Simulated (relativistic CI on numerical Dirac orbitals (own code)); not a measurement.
# Md L (Md⁴⁹⁺): levels and lines

Aim: the low levels of Md⁴⁹⁺, their labels and the strongest lines; runs with one setting changed show what the result hangs on.

Method: Dirac-Coulomb-Breit CI, KLI orbitals optimised for each configuration, model QED (radiative potential, 1s self-energy scaled to tabulated hydrogen-like ionisation energies). Code: relativistic CI on numerical Dirac orbitals (own code) version 2.

### 1 The system

```
ion                       : Md⁴⁹⁺ (Md L)
nuclear charge            : 101
electrons                 : 52
isotope                   : A = 258
first configuration typed : [Kr] 4d10 4f6
```

Outer shells as boxes (Hund's rule):

first configuration typed
```
[Kr] core
4d [↑↓][↑↓][↑↓][↑↓][↑↓]
4f [↑ ][↑ ][↑ ][↑ ][↑ ][↑ ][  ]
```

### 2 The main run

Input settings:

```ini
atom Md  Z=101  charge=49  electrons=52
nucleus A=258  rms_radius_fm=5.8921
hamiltonian dirac-coulomb  breit=on  qed=on  c_scale=1
orbitals kli  potential=per-configuration
slater_scale 1
correlation none
mixing on
configurations
  [Kr] 4d10 4f6
  [Kr] 4d9 4f7
  [Kr] 4d10 4f5 5s
  [Ar] 3d10 4s2 4p5 4d10 4f7
  [Kr] 4d10 4f5 5p
  [Kr] 4d10 4f4 5s2
  [Ar] 3d10 4s 4p6 4d10 4f7
  [Ar] 3d10 4p6 4d10 4f8
  [Kr] 4d10 4f5 6s
  [Ar] 3d10 4s2 4p5 4d10 4f5 5s2
  [Kr] 4d10 4f5 7s
end
```

From the run's result record (rounded, not every field):

```text
{
  "status": "converged",
  "levels [i, E_cm, J2, conf, term, w_term, jj, w_jj, g, tau_s, breit_cm, qed_cm]": [
    [0, 0, 0, "4s2 4p6 4d10 4f6", "3P", 0.4382, "4f5/2^6", 0.9734, "-", "-", 0, 0],
    [1, 150580.21, 2, "4s2 4p6 4d10 4f6", "5D", 0.5371, "4f5/2^5 4f7/2", 0.9687, 1.493, 7.627e-06, -6258, 634],
    [2, 217558.67, 4, "4s2 4p6 4d10 4f6", "7F", 0.2648, "4f5/2^5 4f7/2", 0.8147, 1.26, 9.963e-05, -9008, 730.1],
    [3, 221902.23, 12, "4s2 4p6 4d10 4f6", "3H", 0.2062, "4f5/2^5 4f7/2", 0.9667, 1.043, "-", -1.324e+04, 630],
    [4, 245732.28, 6, "4s2 4p6 4d10 4f6", "7F", 0.179, "4f5/2^5 4f7/2", 0.8433, 1.164, 0.001519, -9469, 715.6],
    [5, 265614.98, 8, "4s2 4p6 4d10 4f6", "5G", 0.1585, "4f5/2^5 4f7/2", 0.8263, 1.131, 0.005006, -1.103e+04, 727],
    [6, 269953.26, 10, "4s2 4p6 4d10 4f6", "3H", 0.1641, "4f5/2^5 4f7/2", 0.8403, 1.107, 0.00091, -1.164e+04, 714],
    [7, 327316.67, 0, "4s2 4p6 4d10 4f6", "7F", 0.5657, "4f5/2^4 4f7/2^2", 0.9327, "-", 2.732e-06, -1.178e+04, 1254],
    [8, 343651.31, 4, "4s2 4p6 4d10 4f6", "7F", 0.2553, "4f5/2^4 4f7/2^2", 0.8303, 1.22, 4.07e-06, -1.172e+04, 1157],
    [9, 365071.87, 12, "4s2 4p6 4d10 4f6", "5G", 0.2732, "4f5/2^4 4f7/2^2", 0.9428, 1.091, 8.256e-06, -1.882e+04, 1269],
    [10, 371476.27, 6, "4s2 4p6 4d10 4f6", "7F", 0.376, "4f5/2^4 4f7/2^2", 0.7463, 1.164, 7.961e-06, -1.421e+04, 1255],
    [11, 387607.45, 2, "4s2 4p6 4d10 4f6", "7F", 0.3084, "4f5/2^4 4f7/2^2", 0.8538, 1.143, 5.827e-06, -1.404e+04, 1314],
    [12, 391832.65, 8, "4s2 4p6 4d10 4f6", "7F", 0.3431, "4f5/2^4 4f7/2^2", 0.7327, 1.131, 1.034e-05, -1.577e+04, 1279],
    [13, 393062.14, 14, "4s2 4p6 4d10 4f6", "5L", 0.2899, "4f5/2^4 4f7/2^2", 0.9814, 1.035, 1.074e-05, -2.075e+04, 1249],
    [14, 398599.41, 10, "4s2 4p6 4d10 4f6", "7F", 0.2739, "4f5/2^4 4f7/2^2", 0.7605, 1.105, 1.038e-05, -1.676e+04, 1274],
    [15, 412573.12, 20, "4s2 4p6 4d10 4f6", "3M", 0.3314, "4f5/2^4 4f7/2^2", 0.9777, 1.037, "-", -2.913e+04, 1251],
    [16, 413875.36, 10, "4s2 4p6 4d10 4f6", "3H", 0.1933, "4f5/2^4 4f7/2^2", 0.958, 1.029, 8.994e-06, -1.781e+04, 1242],
    [17, 417212.82, 4, "4s2 4p6 4d10 4f6", "5D", 0.2723, "4f5/2^4 4f7/2^2", 0.9206, 1.078, 1.302e-05, -1.496e+04, 1287],
    [18, 421471.24, 16, "4s2 4p6 4d10 4f6", "3K", 0.2419, "4f5/2^4 4f7/2^2", 0.9538, 1.028, 0.003123, -2.429e+04, 1264],
    [19, 429992.17, 6, "4s2 4p6 4d10 4f6", "3F", 0.2165, "4f5/2^4 4f7/2^2", 0.9092, 1.032, 2.589e-05, -1.588e+04, 1279],
    [20, 432080.73, 8, "4s2 4p6 4d10 4f6", "5H", 0.211, "4f5/2^4 4f7/2^2", 0.904, 1.012, 3.103e-05, -1.752e+04, 1284],
    [21, 437508.79, 4, "4s2 4p6 4d10 4f6", "5G", 0.2792, "4f5/2^4 4f7/2^2", 0.9132, 1.093, 5.323e-06, -1.389e+04, 1269],
    [22, 441681.78, 18, "4s2 4p6 4d10 4f6", "3M", 0.2846, "4f5/2^4 4f7/2^2", 0.9272, 1.042, 0.00302, -2.61e+04, 1281],
    [23, 443600.36, 12, "4s2 4p6 4d10 4f6", "3H", 0.1862, "4f5/2^4 4f7/2^2", 0.8868, 1.053, 8.843e-05, -2.058e+04, 1299],
    [24, 448081.52, 8, "4s2 4p6 4d10 4f6", "3G", 0.2445, "4f5/2^4 4f7/2^2", 0.9547, 1.036, 2.796e-05, -1.712e+04, 1264],
    [25, 453918.42, 10, "4s2 4p6 4d10 4f6", "3H", 0.2591, "4f5/2^4 4f7/2^2", 0.945, 1.066, 1.554e-05, -1.78e+04, 1269],
    [26, 454408.48, 6, "4s2 4p6 4d10 4f6", "5G", 0.2013, "4f5/2^4 4f7/2^2", 0.9064, 1.019, 5.946e-06, -1.508e+04, 1277],
    [27, 458538.7, 12, "4s2 4p6 4d10 4f6", "3I", 0.2727, "4f5/2^4 4f7/2^2", 0.9381, 1.056, 1.803e-05, -1.975e+04, 1275],
    [28, 463382.65, 14, "4s2 4p6 4d10 4f6", "3K", 0.2641, "4f5/2^4 4f7/2^2", 0.9154, 1.027, 0.0001642, -2.22e+04, 1288],
    [29, 466442.34, 12, "4s2 4p6 4d10 4f6", "5I", 0.1931, "4f5/2^4 4f7/2^2", 0.9455, 1.058, 2.599e-05, -1.934e+04, 1268],
    [30, 466827.19, 16, "4s2 4p6 4d10 4f6", "3L", 0.2845, "4f5/2^4 4f7/2^2", 0.9285, 1.029, 0.0005481, -2.452e+04, 1279],
    [31, 477847.09, 8, "4s2 4p6 4d10 4f6", "3H", 0.2576, "4f5/2^4 4f7/2^2", 0.9032, 0.9678, 8.201e-06, -1.652e+04, 1294],
    [32, 493272.07, 14, "4s2 4p6 4d10 4f6", "3I", 0.2189, "4f5/2^4 4f7/2^2", 0.8473, 1.086, 0.0001521, -2.178e+04, 1329],
    [33, 496208.97, 0, "4s2 4p6 4d10 4f6", "5D", 0.596, "4f5/2^4 4f7/2^2", 0.6885, "-", 1.333e-05, -1.614e+04, 1435],
    [34, 496671.27, 10, "4s2 4p6 4d10 4f6", "3H", 0.2564, "4f5/2^4 4f7/2^2", 0.8035, 1.016, 3.199e-05, -1.903e+04, 1331],
    "... 365 more rows left out ..."
  ],
  "lines, the strongest and those to the lowest levels [upper, lower, type, S_au, A_per_s, branching]": [
    [1, 0, "M1", 4.271, 1.311e+05, 1],
    [2, 1, "M1", 6.184, 1.002e+04, 0.9987],
    [4, 2, "M1", 7.636, 658, 0.9998],
    [7, 1, "M1", 2.459, 3.661e+05, 1],
    [8, 1, "M1", 5.784, 2.246e+05, 0.9141],
    [8, 2, "M1", 1.853, 2.005e+04, 0.0816],
    [10, 2, "M1", 6.1, 8.571e+04, 0.6824],
    [11, 2, "M1", 3.701, 1.636e+05, 0.9535],
    [17, 1, "M1", 0.06874, 7029, 0.0915],
    [17, 2, "M1", 0.5906, 2.536e+04, 0.3301],
    [19, 2, "M1", 0.09766, 3608, 0.09341],
    [21, 2, "M1", 1.429, 8.202e+04, 0.4366],
    [33, 1, "M1", 0.02146, 2.39e+04, 0.3186],
    [35, 2, "M1", 0.009403, 1144, 0.03925],
    [36, 2, "M1", 0.0285, 2561, 0.07934],
    [342, 6, "E1", 0.01446, 6.843e+10, 0.8553],
    [343, 4, "E1", 0.009527, 6.674e+10, 0.6564],
    [344, 1, "E1", 0.008536, 1.181e+11, 0.747],
    [351, 0, "E1", 0.01699, 4.566e+11, 0.9295],
    [353, 6, "E1", 0.007646, 3.728e+10, 0.8608],
    [365, 0, "E1", 0.1278, 3.531e+12, 0.9869],
    [366, 1, "E1", 0.01355, 1.965e+11, 0.7731],
    [368, 5, "E1", 0.006699, 4.013e+10, 0.6366],
    [369, 1, "E1", 0.04064, 5.962e+11, 0.8807],
    [375, 1, "E1", 0.006556, 9.672e+10, 0.8456],
    [376, 0, "E1", 0.05817, 1.636e+12, 0.9452],
    [381, 3, "E1", 0.06003, 2.78e+11, 0.9685],
    [391, 1, "E1", 0.009373, 1.407e+11, 0.7883]
  ],
  "n_levels_all": 9909,
  "total_energy [Ha]": -34146.191799,
  "configurations [conf, odd, states, E_av_cm, breit_Ha, qed_Ha, corr_Ha]": [
    ["4s2 4p6 4d10 4f6", 0, 3003, 784859, 52.22, 38.06, "-"],
    ["4s2 4p6 4d9 4f7", 1, 34320, 4.18603e+06, 52.15, 38.05, "-"],
    ["4s2 4p6 4d10 4f5 5s", 1, 4004, 4.58311e+06, 52.28, 38.13, "-"],
    ["4s2 4p5 4d10 4f7", 0, 20592, 8.28013e+06, 52.03, 38.02, "-"],
    ["4s2 4p6 4d10 4f5 5p", 0, 12012, 6.23714e+06, 52.29, 38.07, "-"],
    ["4s2 4p6 4d10 4f4 5s2", 0, 1001, 8.52006e+06, 52.34, 38.2, "-"],
    ["4s 4p6 4d10 4f7", 1, 6864, 1.22744e+07, 52.05, 37.88, "-"],
    ["4p6 4d10 4f8", 0, 3003, 2.37978e+07, 51.87, 37.71, "-"],
    ["4s2 4p6 4d10 4f5 6s", 1, 4004, 1.10138e+07, 52.24, 38.09, "-"],
    ["4s2 4p5 4d10 4f5 5s2", 0, 12012, 1.59707e+07, 52.14, 38.17, "-"],
    ["4s2 4p6 4d10 4f5 7s", 1, 4004, 1.4434e+07, 52.22, 38.08, "-"]
  ],
  "radial 4s2 4p6 4d10 4f6 [Ha, bohr]": {"<r^-3>(4f)": 135.83, "<r^1>(4f)": 0.26741, "<r^2>(4f)": 0.08126, "<r^4>(4f)": 0.010458, "<r^6>(4f)": 0.0019618, "F2(4f,4f)": 1.8111, "F4(4f,4f)": 1.1874, "F6(4f,4f)": 0.87065, "zeta(4f)": 0.24965},
  "radial 4s2 4p6 4d9 4f7 [Ha, bohr]": {"<r^-3>(4d)": 597.84, "<r^1>(4d)": 0.28788, "<r^2>(4d)": 0.094967, "<r^4>(4d)": 0.013303, "zeta(4d)": 1.1935, "<r^-3>(4f)": 135.49, "<r^1>(4f)": 0.26772, "<r^2>(4f)": 0.081454, "<r^4>(4f)": 0.01051, "<r^6>(4f)": 0.0019767, "F2(4f,4f)": 1.8086, "F4(4f,4f)": 1.1857, "F6(4f,4f)": 0.86935, "F2(4d,4f)": 1.5922, "F4(4d,4f)": 1.0328, "G1(4d,4f)": 1.6029, "G3(4d,4f)": 1.1131, "G5(4d,4f)": 0.82011, "zeta(4f)": 0.24811},
  "ionisation_energy [eV]": 2660.4
}
```

Wall time 10 s (1 thread, shared host).

Lowest levels:

```
                    level  energy (cm⁻¹)  LS purity (%)  jj purity (%)  radiative lifetime (s)
        4f6 [4f5/2^6] J=0            0.0             44             97                       -
  4f6 [4f5/2^5 4f7/2] J=1         150580             54             97                 7.6e-06
  4f6 [4f5/2^5 4f7/2] J=2         217559             26             81                  0.0001
  4f6 [4f5/2^5 4f7/2] J=6         221902             21             97                       -
  4f6 [4f5/2^5 4f7/2] J=3         245732             18             84                  0.0015
  4f6 [4f5/2^5 4f7/2] J=4         265615             16             83                   0.005
  4f6 [4f5/2^5 4f7/2] J=5         269953             16             84                 0.00091
4f6 [4f5/2^4 4f7/2^2] J=0         327317             57             93                 2.7e-06
4f6 [4f5/2^4 4f7/2^2] J=2         343651             26             83                 4.1e-06
4f6 [4f5/2^4 4f7/2^2] J=6         365072             27             94                 8.3e-06
4f6 [4f5/2^4 4f7/2^2] J=3         371476             38             75                   8e-06
4f6 [4f5/2^4 4f7/2^2] J=1         387607             31             85                 5.8e-06
4f6 [4f5/2^4 4f7/2^2] J=4         391833             34             73                   1e-05
4f6 [4f5/2^4 4f7/2^2] J=7         393062             29             98                 1.1e-05
```

Where the configurations lie:

| configuration | levels among the lowest 60 | parity | lowest (cm⁻¹) | highest (cm⁻¹) |
| --- | --- | --- | --- | --- |
| 4f6 | 60 | even | 0.0 | 601984 |

The strongest allowed lines among the lowest 400 of 9909 levels, ranked by gA:

```
                                       upper                    lower  wavelength (nm)   A (1/s)
                4d9 4f7 [4d5/2^5 4f7/2] J=1°        4f6 [4f5/2^6] J=0            2.902  3.53e+12
 4d9 4f7 [4d5/2^5 4f5/2^5 4f7/2^2] J=1° (iv)        4f6 [4f5/2^6] J=0            2.885  1.64e+12
4d9 4f7 [4d5/2^5 4f5/2^5 4f7/2^2] J=7° (vii)  4f6 [4f5/2^5 4f7/2] J=6            3.078  2.78e+11
 4d9 4f7 [4d5/2^5 4f5/2^5 4f7/2^2] J=2° (vi)  4f6 [4f5/2^5 4f7/2] J=1            3.023  5.96e+11
4d9 4f7 [4d5/2^5 4f5/2^5 4f7/2^2] J=1° (iii)        4f6 [4f5/2^6] J=0            2.929  4.57e+11
      4d9 4f7 [4d5/2^5 4f5/2^4 4f7/2^3] J=2°  4f6 [4f5/2^5 4f7/2] J=1            3.035  1.97e+11
 4d9 4f7 [4d5/2^5 4f5/2^5 4f7/2^2] J=6° (vi)  4f6 [4f5/2^5 4f7/2] J=5            3.206  6.84e+10
 4d9 4f7 [4d5/2^5 4f5/2^4 4f7/2^3] J=2° (ii)  4f6 [4f5/2^5 4f7/2] J=1            3.000  1.41e+11
 4d9 4f7 [4d5/2^5 4f5/2^5 4f7/2^2] J=4° (vi)  4f6 [4f5/2^5 4f7/2] J=3            3.179  6.67e+10
 4d9 4f7 [4d5/2^5 4f5/2^5 4f7/2^2] J=2° (iv)  4f6 [4f5/2^5 4f7/2] J=1            3.083  1.18e+11
```

(Continued in part 2 of 2.)
